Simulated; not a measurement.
Molecular dynamics of Cs₇Pb₂Br₁₂, charge -1

Input:

```yaml
crystal:
  lattice:
    - [6.865, 3.96351, 5.773333]
    - [-6.865, 3.96351, 5.773333]
    - [0.0, -7.927019, 5.773333]
  atoms:
    - { symbol: Cs, position: [0.622, 0.878, 0.25] }
    - { symbol: Cs, position: [0.25, 0.622, 0.878] }
    - { symbol: Cs, position: [0.878, 0.25, 0.622] }
    - { symbol: Cs, position: [0.378, 0.122, 0.75] }
    - { symbol: Cs, position: [0.75, 0.378, 0.122] }
    - { symbol: Cs, position: [0.25, 0.25, 0.25] }
    - { symbol: Cs, position: [0.75, 0.75, 0.75] }
    - { symbol: Pb, position: [0.0, 0.0, 0.0] }
    - { symbol: Pb, position: [0.5, 0.5, 0.5] }
    - { symbol: Br, position: [0.134, 0.234, 0.929] }
    - { symbol: Br, position: [0.929, 0.134, 0.234] }
    - { symbol: Br, position: [0.234, 0.929, 0.134] }
    - { symbol: Br, position: [0.571, 0.266, 0.366] }
    - { symbol: Br, position: [0.266, 0.366, 0.571] }
    - { symbol: Br, position: [0.366, 0.571, 0.266] }
    - { symbol: Br, position: [0.866, 0.766, 0.071] }
    - { symbol: Br, position: [0.071, 0.866, 0.766] }
    - { symbol: Br, position: [0.766, 0.071, 0.866] }
    - { symbol: Br, position: [0.429, 0.734, 0.634] }
    - { symbol: Br, position: [0.734, 0.634, 0.429] }
    - { symbol: Br, position: [0.634, 0.429, 0.734] }
total_charge: -1
basis:
  ecutwfc: 420.0
kpoints:
  mp_grid: { grid: [1, 1, 1] }
hamiltonian:
  xc: pbe
scf:
  occupations: { method: fermi_dirac, width: 0.05 }
  lower_state_search: "off"
md:
  timestep: 3
  n_steps: 400
  ensemble: nve
  temperature: 2400.0
  initial_velocities: maxwell_boltzmann
  seed: 102060
```

Launched with:

```bash
$ dft run input.yaml --threads 2 --pin off --max-ram 5120MiB --backend cpu --events-out ev --progress --plain --runs-dir out
```

It starts from an unrelaxed structure (largest force component 1.82 eV/Å).

Output, in part (step lines):

```
md step     0: t =     0.00 fs  T =  2400.0 K  F+E_penalty+E_count = -96929.13074951 eV  E_kin = 6.204480 eV  conserved = -96922.92626956 eV  (9 SCF iters)
md step     1: t =     3.00 fs  T =  2406.4 K  F+E_penalty+E_count = -96929.14724925 eV  E_kin = 6.221001 eV  conserved = -96922.92624808 eV  (7 SCF iters)
md step     2: t =     6.00 fs  T =  2422.0 K  F+E_penalty+E_count = -96929.18756681 eV  E_kin = 6.261329 eV  conserved = -96922.92623803 eV  (7 SCF iters)
md step     3: t =     9.00 fs  T =  2446.6 K  F+E_penalty+E_count = -96929.25126086 eV  E_kin = 6.325006 eV  conserved = -96922.92625462 eV  (7 SCF iters)
md step     4: t =    12.00 fs  T =  2479.9 K  F+E_penalty+E_count = -96929.33747176 eV  E_kin = 6.411159 eV  conserved = -96922.92631302 eV  (7 SCF iters)
md step     5: t =    15.00 fs  T =  2521.4 K  F+E_penalty+E_count = -96929.44471481 eV  E_kin = 6.518288 eV  conserved = -96922.92642674 eV  (3 SCF iters)
md step     6: t =    18.00 fs  T =  2570.1 K  F+E_penalty+E_count = -96929.57070051 eV  E_kin = 6.644095 eV  conserved = -96922.92660526 eV  (3 SCF iters)
md step     7: t =    21.00 fs  T =  2624.7 K  F+E_penalty+E_count = -96929.71220919 eV  E_kin = 6.785356 eV  conserved = -96922.92685323 eV  (3 SCF iters)
[... lines left out ...]
md step   400: t =  1200.00 fs  T =  2097.1 K  F+E_penalty+E_count = -96928.34846266 eV  E_kin = 5.421483 eV  conserved = -96922.92697974 eV  (7 SCF iters)
```

The steps, from the saved trajectory:

```json
{"time (fs)": "0", "T (K)": "2400", "potential energy less start (eV)": "0.000", "conserved less start (meV/atom)": "0.00"}
{"time (fs)": "39", "T (K)": "2965", "potential energy less start (eV)": "-1.464", "conserved less start (meV/atom)": "-0.15"}
{"time (fs)": "78", "T (K)": "2401", "potential energy less start (eV)": "-0.001", "conserved less start (meV/atom)": "0.00"}
{"time (fs)": "117", "T (K)": "2141", "potential energy less start (eV)": "0.666", "conserved less start (meV/atom)": "-0.10"}
{"time (fs)": "156", "T (K)": "1774", "potential energy less start (eV)": "1.621", "conserved less start (meV/atom)": "0.12"}
{"time (fs)": "195", "T (K)": "2794", "potential energy less start (eV)": "-1.020", "conserved less start (meV/atom)": "-0.09"}
{"time (fs)": "234", "T (K)": "2937", "potential energy less start (eV)": "-1.389", "conserved less start (meV/atom)": "-0.04"}
{"time (fs)": "273", "T (K)": "2729", "potential energy less start (eV)": "-0.852", "conserved less start (meV/atom)": "-0.03"}
{"time (fs)": "312", "T (K)": "2448", "potential energy less start (eV)": "-0.125", "conserved less start (meV/atom)": "-0.01"}
{"time (fs)": "351", "T (K)": "2415", "potential energy less start (eV)": "-0.040", "conserved less start (meV/atom)": "-0.02"}
{"time (fs)": "390", "T (K)": "2466", "potential energy less start (eV)": "-0.173", "conserved less start (meV/atom)": "-0.05"}
{"time (fs)": "429", "T (K)": "2172", "potential energy less start (eV)": "0.589", "conserved less start (meV/atom)": "-0.01"}
{"time (fs)": "468", "T (K)": "2161", "potential energy less start (eV)": "0.618", "conserved less start (meV/atom)": "-0.03"}
{"time (fs)": "507", "T (K)": "2334", "potential energy less start (eV)": "0.169", "conserved less start (meV/atom)": "-0.05"}
{"time (fs)": "546", "T (K)": "2544", "potential energy less start (eV)": "-0.374", "conserved less start (meV/atom)": "-0.07"}
{"time (fs)": "585", "T (K)": "2500", "potential energy less start (eV)": "-0.259", "conserved less start (meV/atom)": "-0.05"}
{"time (fs)": "624", "T (K)": "2201", "potential energy less start (eV)": "0.514", "conserved less start (meV/atom)": "-0.03"}
{"time (fs)": "663", "T (K)": "2130", "potential energy less start (eV)": "0.698", "conserved less start (meV/atom)": "-0.05"}
{"time (fs)": "702", "T (K)": "2388", "potential energy less start (eV)": "0.030", "conserved less start (meV/atom)": "-0.04"}
{"time (fs)": "741", "T (K)": "2600", "potential energy less start (eV)": "-0.520", "conserved less start (meV/atom)": "-0.14"}
{"time (fs)": "780", "T (K)": "1944", "potential energy less start (eV)": "1.179", "conserved less start (meV/atom)": "0.03"}
{"time (fs)": "819", "T (K)": "2313", "potential energy less start (eV)": "0.223", "conserved less start (meV/atom)": "-0.06"}
{"time (fs)": "858", "T (K)": "2296", "potential energy less start (eV)": "0.268", "conserved less start (meV/atom)": "-0.04"}
{"time (fs)": "897", "T (K)": "2254", "potential energy less start (eV)": "0.378", "conserved less start (meV/atom)": "-0.04"}
{"time (fs)": "936", "T (K)": "2215", "potential energy less start (eV)": "0.479", "conserved less start (meV/atom)": "-0.01"}
{"time (fs)": "975", "T (K)": "2338", "potential energy less start (eV)": "0.158", "conserved less start (meV/atom)": "-0.04"}
{"time (fs)": "1014", "T (K)": "2442", "potential energy less start (eV)": "-0.107", "conserved less start (meV/atom)": "0.03"}
{"time (fs)": "1053", "T (K)": "2517", "potential energy less start (eV)": "-0.305", "conserved less start (meV/atom)": "-0.06"}
{"time (fs)": "1092", "T (K)": "2167", "potential energy less start (eV)": "0.601", "conserved less start (meV/atom)": "-0.03"}
{"time (fs)": "1131", "T (K)": "2335", "potential energy less start (eV)": "0.166", "conserved less start (meV/atom)": "-0.04"}
{"time (fs)": "1170", "T (K)": "2183", "potential energy less start (eV)": "0.561", "conserved less start (meV/atom)": "-0.04"}
```

All steps were run. The conserved energy stayed within 0.24 meV per atom of its start (net change -0.034 meV per atom), so the integration is sound. A run of 1.2 ps of so small a system gives no equilibrium averages. Limits of this set-up: coarse k mesh, a small cell, in which the defect meets its images, charged cell in a uniform background, uncorrected.

Mean squared displacements from the first frame to the last, about the centre of mass: Cs 6.65 Å², Pb 1.16 Å², Br 2.29 Å².

Last frame:

```xyz
21
Lattice="6.8650 3.9635 5.7733 -6.8650 3.9635 5.7733 0.0000 -7.9270 5.7733" Properties=species:S:1:pos:R:3
Cs 2.458 4.402 13.395
Cs -2.926 -4.019 8.652
Cs 4.576 0.519 8.748
Cs 2.020 -3.828 6.502
Cs 2.832 3.966 6.928
Cs 0.452 1.692 4.378
Cs -0.909 -2.722 13.342
Pb -0.736 -0.239 -0.612
Pb -0.242 0.074 9.789
Br -1.641 -6.087 5.981
Br 5.779 3.193 8.042
Br -4.898 4.241 6.192
Br 1.862 0.807 7.048
Br -0.962 -2.133 6.148
Br -2.562 2.870 8.775
Br 2.364 5.172 10.110
Br -6.479 -1.796 8.864
Br 3.054 -4.956 9.877
Br -2.790 -1.083 10.315
Br 1.335 1.810 10.853
Br 0.504 -2.391 10.569
```

Run time: 7.1 min on 2 threads of AMD EPYC 9R45 96-Core Processor (Zen 5), with other jobs on the host, peak memory 0.95 GiB.
